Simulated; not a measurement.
# AlGeH5 (singlet): one geometry, many settings at distance Al2–H7 = 3.480 Å

Aim: run AlGeH5 (singlet) at one geometry under a spread of methods and options, and see what each costs and gives.

Computed with an electronic-structure code, Gaussian basis. Level: the settings change from run to run.

26 further runs of the same task are left out: 1 for a mislabelled method, 18 that didn't finish, 7 set aside as unsound or not needed.

**1. The geometry**

The geometry derives from a PBE0/def2-TZVP stationary point (not a proven minimum). One bond is set to the value named and the two fragments are kept rigid. No spin-orbit coupling is included. The filled d shell of Ge may be among the frozen orbitals whatever the setting's name suggests; the logs give the count.

7 atoms, charge 0, spin multiplicity 1.

Atoms are counted from 1 here; the program's logs count them from 0.

Bond lengths: Ge1–Al2 2.479 Å, Ge1–H3 1.541 Å, Ge1–H4 1.543 Å, Ge1–H5 1.543 Å, Al2–H6 1.588 Å. Angles: Al2–Ge1–H3 113.9°, Al2–Ge1–H4 111.3°, Al2–Ge1–H5 111.3°, H3–Ge1–H4 106.9°, H3–Ge1–H5 106.9°, H4–Ge1–H5 106.0°, Ge1–Al2–H6 121.3°.

**2. HF/def2-SVP**

in.yaml reads:

```yaml
crystal:
  periodic: [false, false, false]
  atoms:
    - {symbol: Ge, position_ang: [0.000000, 0.016765, 0.694339]}
    - {symbol: Al, position_ang: [0.000000, 0.016891, -1.784374]}
    - {symbol: H, position_ang: [0.000000, 1.424891, 1.319273]}
    - {symbol: H, position_ang: [1.232737, -0.722885, 1.255410]}
    - {symbol: H, position_ang: [-1.232737, -0.722885, 1.255410]}
    - {symbol: H, position_ang: [0.000000, 1.374041, -2.608403]}
    - {symbol: H, position_ang: [0.000000, -3.013515, -3.495233]}
basis:
  gaussian: {orbitals: def2-SVP}
magnetization: {spin_polarized: false}
hamiltonian: {xc: hf}
accuracy: high
output: {orbitals: {seedname: orbitals}}
```

Run with:

```console
$ dft run in.yaml --threads 1 --pin off --events-out ev --progress --plain --max-ram 2393MiB
```

What it wrote:

```text
Functional definition: HF
  name "HF"
  cite "Fock, Z. Phys. 61, 126 (1930) doi:10.1007/BF01340294"
  parent pbe
  exchange = exact_x
  correlation = 0
1506 factors; integrals over basis functions are off by at most 5.2e-9 eV
mean field evaluation 1: about -63118.8911 eV, gradient 1.6e1 eV
mean field evaluation 2: about -63118.9141 eV, gradient 1.6e1 eV
mean field evaluation 4: about -63121.1393 eV, gradient 2.2e0 eV
mean field evaluation 8: about -63121.1708 eV, gradient 2.8e-4 eV
mean field evaluation 16: about -63117.7703 eV, gradient 7.3e0 eV
mean field -63121.17082793 eV, -2319.6602428603 hartree, gradient 7.7e-8 eV, S^2 0.000000; 0 other end points of the search recorded, 0 dependent functions left out
reference -63121.17082793 eV, -2319.6602428603 hartree; 25, 25 occupied and 50, 50 virtual orbitals, 1506 factors
Total energy: -63121.17082793 eV, -2319.6602428603 hartree
```

Wall time 1.5 s (1 thread of Arm Neoverse V2, shared host).

**3. MP2 on RHF/cc-pVDZ**

Changes to in.yaml since step 2:

```diff
@@ -11,6 +11,6 @@
 basis:
-  gaussian: {orbitals: def2-SVP}
+  gaussian: {orbitals: cc-pVDZ}
 magnetization: {spin_polarized: false}
-hamiltonian: {xc: hf}
-accuracy: high
-output: {orbitals: {seedname: orbitals}}
+hamiltonian: {pseudopotentials: {relativity: none}}
+correlation: {method: mp2, electrons: outside_noble_gas}
+output: {forces: true}
```

The command is unchanged.

What it wrote:

```text
Functional definition: HF
  name "HF"
  cite "Fock, Z. Phys. 61, 126 (1930) doi:10.1007/BF01340294"
  parent pbe
  exchange = exact_x
  correlation = 0
722 factors; integrals over basis functions are off by at most 1.0e-3 eV
mean field evaluation 1: about -63127.3948 eV, gradient 1.6e1 eV
mean field evaluation 2: about -63127.4077 eV, gradient 1.6e1 eV
mean field evaluation 4: about -63129.5620 eV, gradient 1.9e0 eV
mean field evaluation 8: about -63129.5928 eV, gradient 5.8e-4 eV
mean field evaluation 16: about -63128.5827 eV, gradient 6.4e0 eV
mean field -63129.59279406 eV, -2319.9697444068 hartree, gradient 1.7e-6 eV, S^2 0.000000; 1 other end points of the search recorded, 0 dependent functions left out; unrestricted orbitals would lower it
mean field evaluation 32: about -63131.3240 eV, gradient 2.9e0 eV
unrestricted determinant -63131.40536660 eV, -2320.0363552189 hartree, S^2 0.9433
19 core orbitals not correlated: weight in the atoms' cores, before any rotation towards them, 0.999 or more for the frozen orbitals, at most 0.000 for the correlated occupied ones
reference -63129.59279406 eV, -2319.9697444068 hartree; 6, 6 occupied and 45, 45 virtual orbitals, 722 factors
second order -5.04658540 eV of doubles, -0.00000000 eV of singles
the calculation of the forces begins
Total energy: -63134.63937946 eV, -2320.1552029996 hartree
Atom 0 at     0.000000     0.016765     0.694339 Å, force    -0.000000    -0.251840     0.547552 eV/Å
Atom 1 at     0.000000     0.016891    -1.784374 Å, force     0.000000    -0.956014    -0.814478 eV/Å
Atom 2 at     0.000000     1.424891     1.319273 Å, force     0.000000     0.108754    -0.093372 eV/Å
Atom 3 at     1.232737    -0.722885     1.255410 Å, force     0.036209    -0.007484    -0.073157 eV/Å
Atom 4 at    -1.232737    -0.722885     1.255410 Å, force    -0.036209    -0.007484    -0.073157 eV/Å
Atom 5 at     0.000000     1.374041    -2.608403 Å, force    -0.000000    -0.091577    -0.173420 eV/Å
Atom 6 at     0.000000    -3.013515    -3.495233 Å, force     0.000000     1.205645     0.680032 eV/Å
Dipole moment:     0.000000     0.464712     0.260973 e Å
```

It took 2.8 s on 1 thread of Arm Neoverse V2, shared host.

**4. CCSD on UHF/STO-3G**

Changes to in.yaml since step 3:

```diff
@@ -11,6 +11,5 @@
 basis:
-  gaussian: {orbitals: cc-pVDZ}
-magnetization: {spin_polarized: false}
-hamiltonian: {pseudopotentials: {relativity: none}}
-correlation: {method: mp2, electrons: outside_noble_gas}
+  gaussian: {orbitals: STO-3G}
+magnetization: {spin_polarized: true, initial_magnetization: 0}
+correlation: {method: ccsd, electrons: outside_noble_gas}
 output: {forces: true}
```

The command is unchanged.

What it wrote:

```text
Functional definition: HF
  name "HF"
  cite "Fock, Z. Phys. 61, 126 (1930) doi:10.1007/BF01340294"
  parent pbe
  exchange = exact_x
  correlation = 0
333 factors; integrals over basis functions are off by at most 8.1e-5 eV
mean field evaluation 1: about -62401.1596 eV, gradient 1.1e1 eV
mean field evaluation 2: about -62401.1575 eV, gradient 1.1e1 eV
mean field evaluation 4: about -62403.8802 eV, gradient 6.3e0 eV
mean field evaluation 8: about -62405.1415 eV, gradient 2.0e-1 eV
mean field evaluation 16: about -62405.1400 eV, gradient 2.6e-4 eV
mean field evaluation 32: about -62409.4799 eV, gradient 2.7e-2 eV
mean field evaluation 64: about -62409.4110 eV, gradient 2.1e0 eV
mean field evaluation 96: about -62409.4800 eV, gradient 6.8e-3 eV
mean field evaluation 128: about -62406.2628 eV, gradient 1.4e-2 eV
mean field evaluation 160: about -62402.0015 eV, gradient 1.6e-3 eV
mean field evaluation 192: about -62405.1442 eV, gradient 2.6e-2 eV
mean field -62409.47995260 eV, -2293.5060855931 hartree, gradient 2.9e-6 eV, S^2 0.995695; 7 other end points of the search recorded, 0 dependent functions left out
determinant -62409.47995260 eV, -2293.5060855931 hartree, with singles and doubles -62411.74098876 eV, -2293.5891771393 hartree
determinant -62406.26277689 eV, -2293.3878565666 hartree, with singles and doubles -62408.75648244 eV, -2293.4794985550 hartree
determinant -62405.13995236 eV, -2293.3465935262 hartree, with singles and doubles -62410.71928495 eV, -2293.5516302170 hartree
19 core orbitals not correlated, not the lowest: weight in the atoms' cores, before any rotation towards them, 0.956 or more for the frozen orbitals, at most 0.036 for the correlated occupied ones
reference -62409.47995260 eV, -2293.5060855931 hartree; 6, 6 occupied and 7, 7 virtual orbitals, 333 factors
second order -1.48005153 eV of doubles, -0.00000000 eV of singles
cycle   1  -2.26097554 eV  change    6.1e-5 eV  update   1.2e-3
cycle   2  -2.26098030 eV  change   -4.8e-6 eV  update   1.2e-3
cycle   3  -2.26118427 eV  change   -2.0e-4 eV  update   1.2e-3
cycle   4  -2.26303402 eV  change   -1.8e-3 eV  update   1.1e-3
cycle   5  -2.26520584 eV  change   -2.2e-3 eV  update   7.7e-4
cycle   6  -2.26555168 eV  change   -3.5e-4 eV  update   2.9e-4
cycle   7  -2.26540108 eV  change    1.5e-4 eV  update   7.5e-5
cycle   8  -2.26528678 eV  change    1.1e-4 eV  update   3.5e-5
cycle   9  -2.26528511 eV  change    1.7e-6 eV  update   2.0e-5
cycle  10  -2.26530844 eV  change   -2.3e-5 eV  update   9.3e-6
cycle  11  -2.26531161 eV  change   -3.2e-6 eV  update   2.9e-6
cycle  12  -2.26530895 eV  change    2.7e-6 eV  update   1.2e-6
the calculation of the forces begins
Total energy: -62411.74526155 eV, -2293.5893341616 hartree
Atom 0 at     0.000000     0.016765     0.694339 Å, force    -0.000000     0.158044     0.493349 eV/Å
Atom 1 at     0.000000     0.016891    -1.784374 Å, force    -0.000000     0.376510    -0.136716 eV/Å
Atom 2 at     0.000000     1.424891     1.319273 Å, force     0.000000    -1.373805    -0.397637 eV/Å
Atom 3 at     1.232737    -0.722885     1.255410 Å, force    -1.217585     0.740643    -0.441502 eV/Å
Atom 4 at    -1.232737    -0.722885     1.255410 Å, force     1.217585     0.740643    -0.441502 eV/Å
Atom 5 at     0.000000     1.374041    -2.608403 Å, force     0.000000    -0.759591     0.857508 eV/Å
Atom 6 at     0.000000    -3.013515    -3.495233 Å, force     0.000000     0.117554     0.066499 eV/Å
Dipole moment:     0.000000    -0.216395    -0.432369 e Å
```

Wall time 1.7 s (1 thread of Arm Neoverse V2, shared host).

From the report: ⟨S²⟩ of the determinant 0.996 (pure singlet: 0.00); correlation -2.2653 eV; T1 0.008; largest double amplitude 0.10. The determinant is far from a pure spin state, so its energy mixes those of several spin states (harmless only where they are near-degenerate, as at dissociation).

**5. BCCD(T) on RHF/cc-pVDZ**

Changes to in.yaml since step 4:

```diff
@@ -11,5 +11,5 @@
 basis:
-  gaussian: {orbitals: STO-3G}
-magnetization: {spin_polarized: true, initial_magnetization: 0}
-correlation: {method: ccsd, electrons: outside_noble_gas}
-output: {forces: true}
+  gaussian: {orbitals: cc-pVDZ}
+magnetization: {spin_polarized: false}
+correlation: {method: bccd_t, electrons: outside_noble_gas}
+scf: {lower_state_search: full}
```

Launched as before.

What it wrote:

```text
Functional definition: HF
  name "HF"
  cite "Fock, Z. Phys. 61, 126 (1930) doi:10.1007/BF01340294"
  parent pbe
  exchange = exact_x
  correlation = 0
722 factors; integrals over basis functions are off by at most 1.0e-3 eV
mean field evaluation 1: about -63127.3948 eV, gradient 1.6e1 eV
mean field evaluation 2: about -63127.4077 eV, gradient 1.6e1 eV
mean field evaluation 4: about -63129.5620 eV, gradient 1.9e0 eV
mean field evaluation 8: about -63129.5928 eV, gradient 5.8e-4 eV
mean field evaluation 16: about -63129.5917 eV, gradient 3.3e-1 eV
mean field evaluation 32: about -63128.3330 eV, gradient 1.0e1 eV
mean field -63129.59279406 eV, -2319.9697444068 hartree, gradient 1.7e-6 eV, S^2 0.000000; 1 other end points of the search recorded, 0 dependent functions left out; unrestricted orbitals would lower it
unrestricted determinant -63131.40536660 eV, -2320.0363552189 hartree, S^2 0.9433
19 core orbitals not correlated: weight in the atoms' cores, before any rotation towards them, 0.999 or more for the frozen orbitals, at most 0.000 for the correlated occupied ones
reference -63129.59279406 eV, -2319.9697444068 hartree; 6, 6 occupied and 45, 45 virtual orbitals, 722 factors
second order -5.04658540 eV of doubles, -0.00000000 eV of singles
cycle   1  -5.97234189 eV  change    -1.2e0 eV  update   1.5e-1
cycle   2  -6.78663975 eV  change   -8.1e-1 eV  update   8.8e-2
cycle   3  -7.00715093 eV  change   -2.2e-1 eV  update   4.6e-2
cycle   4  -6.92431242 eV  change    8.3e-2 eV  update   1.9e-2
cycle   5  -6.96357445 eV  change   -3.9e-2 eV  update   1.0e-2
cycle   6  -6.96470063 eV  change   -1.1e-3 eV  update   2.6e-3
cycle   7  -6.96085501 eV  change    3.8e-3 eV  update   9.7e-4
cycle   8  -6.96222096 eV  change   -1.4e-3 eV  update   4.0e-4
cycle   9  -6.96250651 eV  change   -2.9e-4 eV  update   1.5e-4
cycle  10  -6.96218400 eV  change    3.2e-4 eV  update   8.1e-5
cycle  11  -6.96223785 eV  change   -5.4e-5 eV  update   2.8e-5
cycle  12  -6.96222723 eV  change    1.1e-5 eV  update   1.1e-5
perturbative correction -0.30332644 eV, -0.0111470411 hartree
WARN: these amplitudes may be one of several solutions (largest doubles amplitude 0.49, level shift 1.29 eV)
Total energy: -63136.85834773 eV, -2320.2367485795 hartree
```

Wall time 2.7 s (1 thread of Arm Neoverse V2, shared host).

From the report: correlation -7.2656 eV; largest double amplitude 0.49. The report flags that the cluster equations may have other roots.

**6. HF/cc-pVDZ**

Changes to in.yaml since step 5:

```diff
@@ -11,5 +11,6 @@
 basis:
-  gaussian: {orbitals: cc-pVDZ}
+  gaussian: {orbitals: cc-pVDZ, fitting: {mean_field: def2-universal-jkfit}}
 magnetization: {spin_polarized: false}
-correlation: {method: bccd_t, electrons: outside_noble_gas}
-scf: {lower_state_search: full}
+hamiltonian: {xc: hf}
+accuracy: high
+output: {orbitals: {seedname: orbitals}}
```

The command is unchanged.

What it wrote:

```text
Functional definition: HF
  name "HF"
  cite "Fock, Z. Phys. 61, 126 (1930) doi:10.1007/BF01340294"
  parent pbe
  exchange = exact_x
  correlation = 0
484 factors; integrals over basis functions are off by at most 6.4e-1 eV
mean field evaluation 1: about -63127.4106 eV, gradient 1.6e1 eV
mean field evaluation 2: about -63129.2640 eV, gradient 6.5e0 eV
mean field evaluation 4: about -63129.5918 eV, gradient 2.9e-1 eV
mean field evaluation 8: about -63125.2648 eV, gradient 1.5e1 eV
mean field evaluation 16: about -63127.4101 eV, gradient 1.6e1 eV
mean field -63129.59282152 eV, -2319.9697454160 hartree, gradient 2.5e-8 eV, S^2 0.000000; 0 other end points of the search recorded, 0 dependent functions left out
reference -63129.59282152 eV, -2319.9697454160 hartree; 25, 25 occupied and 45, 45 virtual orbitals, 484 factors
Total energy: -63129.59282152 eV, -2319.9697454160 hartree
```

It took 0.54 s on 1 thread of Arm Neoverse V2, shared host.

**7. MP2 on UHF/cc-pVDZ**

Changes to in.yaml since step 6:

```diff
@@ -11,6 +11,4 @@
 basis:
-  gaussian: {orbitals: cc-pVDZ, fitting: {mean_field: def2-universal-jkfit}}
-magnetization: {spin_polarized: false}
-hamiltonian: {xc: hf}
-accuracy: high
-output: {orbitals: {seedname: orbitals}}
+  gaussian: {orbitals: cc-pVDZ}
+magnetization: {spin_polarized: true, initial_magnetization: 0}
+correlation: {method: mp2, electrons: outside_noble_gas}
```

The command is unchanged.

What it wrote:

```text
Functional definition: HF
  name "HF"
  cite "Fock, Z. Phys. 61, 126 (1930) doi:10.1007/BF01340294"
  parent pbe
  exchange = exact_x
  correlation = 0
722 factors; integrals over basis functions are off by at most 1.0e-3 eV
mean field evaluation 1: about -63127.3948 eV, gradient 1.1e1 eV
mean field evaluation 2: about -63127.4077 eV, gradient 1.1e1 eV
mean field evaluation 4: about -63129.5619 eV, gradient 1.3e0 eV
mean field evaluation 8: about -63129.5928 eV, gradient 1.2e-3 eV
mean field evaluation 16: about -63131.4054 eV, gradient 2.1e-2 eV
mean field evaluation 32: about -63130.2399 eV, gradient 6.9e0 eV
mean field evaluation 64: about -63131.4021 eV, gradient 4.2e-1 eV
mean field -63131.40536665 eV, -2320.0363552210 hartree, gradient 1.1e-6 eV, S^2 0.943314; 8 other end points of the search recorded, 0 dependent functions left out
19 core orbitals not correlated: weight in the atoms' cores, before any rotation towards them, 0.999 or more for the frozen orbitals, at most 0.000 for the correlated occupied ones
reference -63131.40536665 eV, -2320.0363552210 hartree; 6, 6 occupied and 45, 45 virtual orbitals, 722 factors
second order -4.07495201 eV of doubles, -0.00000000 eV of singles
Total energy: -63135.48031866 eV, -2320.1861069453 hartree
```

Run time: 3.7 s. Hardware: 1 thread of Arm Neoverse V2, shared host.

From the report: ⟨S²⟩ of the determinant 0.943 (pure singlet: 0.00). The determinant is far from a pure spin state, so its energy mixes those of several spin states (harmless only where they are near-degenerate, as at dissociation).

**8. BCCD(T)/cc-pVDZ**

Changes to in.yaml since step 7:

```diff
@@ -13,2 +13,4 @@
 magnetization: {spin_polarized: true, initial_magnetization: 0}
-correlation: {method: mp2, electrons: outside_noble_gas}
+hamiltonian: {xc: {name: r2SCAN}}
+correlation: {method: bccd_t, electrons: outside_noble_gas}
+scf: {lower_state_search: off}
```

Launched as before.

What it wrote:

```text
Functional definition: r2SCAN
  name "r2SCAN"
  cite "Furness, Kaplan, Ning, Perdew & Sun, J. Phys. Chem. Lett. 11, 8208 (2020) doi:10.1021/acs.jpclett.0c02405"
  cite "Furness, Kaplan, Ning, Perdew & Sun, J. Phys. Chem. Lett. 11, 9248 (2020) doi:10.1021/acs.jpclett.0c03077"
  parent r2scan
  parameter k0 = 0.174
  parameter k1 = 0.065
  parameter a1 = 4.9479
  exchange = r2scan_x(k0 = k0, k1 = k1, a1 = a1)
  correlation = r2scan_c
these checks for a lower state are left out or cut short: stability, starts, cluster_reference, orbital_swaps, neighbouring_geometries, increment
722 factors; integrals over basis functions are off by at most 1.0e-3 eV
mean field evaluation 1: about -63186.5405 eV, gradient 1.4e1 eV
mean field evaluation 2: about -63186.5405 eV, gradient 1.4e1 eV
mean field evaluation 4: about -63189.7947 eV, gradient 4.4e0 eV
mean field evaluation 8: about -63189.8470 eV, gradient 3.1e0 eV
mean field evaluation 16: about -63190.0138 eV, gradient 2.8e-6 eV
mean field -63190.01378900 eV, -2322.1901750161 hartree, gradient 3.1e-6 eV, S^2 0.000000; 0 other end points of the search recorded, 0 dependent functions left out
19 core orbitals not correlated: weight in the atoms' cores, before any rotation towards them, 0.999 or more for the frozen orbitals, at most 0.000 for the correlated occupied ones
reference -63128.77710136 eV, -2319.9397682531 hartree; 6, 6 occupied and 45, 45 virtual orbitals, 722 factors
second order -5.61662595 eV of doubles, -0.43131935 eV of singles
cycle   1  -6.44604121 eV  change    -1.3e0 eV  update   1.3e-1
cycle   2  -6.92074618 eV  change   -4.7e-1 eV  update   7.9e-2
cycle   3  -7.14462540 eV  change   -2.2e-1 eV  update   5.7e-2
cycle   4  -7.55918540 eV  change   -4.1e-1 eV  update   4.2e-2
cycle   5  -7.53409690 eV  change    2.5e-2 eV  update   8.7e-3
cycle   6  -7.52615727 eV  change    7.9e-3 eV  update   4.3e-3
cycle   7  -7.53445910 eV  change   -8.3e-3 eV  update   1.5e-3
cycle   8  -7.52850981 eV  change    5.9e-3 eV  update   9.6e-4
cycle   9  -7.53108179 eV  change   -2.6e-3 eV  update   5.2e-4
cycle  10  -7.53100826 eV  change    7.4e-5 eV  update   1.4e-4
cycle  11  -7.53118042 eV  change   -1.7e-4 eV  update   6.7e-5
cycle  12  -7.53114689 eV  change    3.4e-5 eV  update   2.5e-5
cycle  13  -7.53114406 eV  change    2.8e-6 eV  update   8.7e-6
cycle  14  -7.53114105 eV  change    3.0e-6 eV  update   4.1e-6
perturbative correction -0.30395944 eV, -0.0111703033 hartree
WARN: these amplitudes may be one of several solutions (largest doubles amplitude 0.50, level shift 3.05 eV)
Total energy: -63136.61220185 eV, -2320.2277028853 hartree
Checks for a lower state left out: stability, starts, cluster_reference, orbital_swaps, neighbouring_geometries, increment
```

It took 8.5 s on 1 thread of Arm Neoverse V2, shared host.

From the report: ⟨S²⟩ of the determinant 0.000 (pure singlet: 0.00); correlation -7.8351 eV; largest double amplitude 0.50. The report flags that the cluster equations may have other roots.

(Part 1 of 2 ends here.)
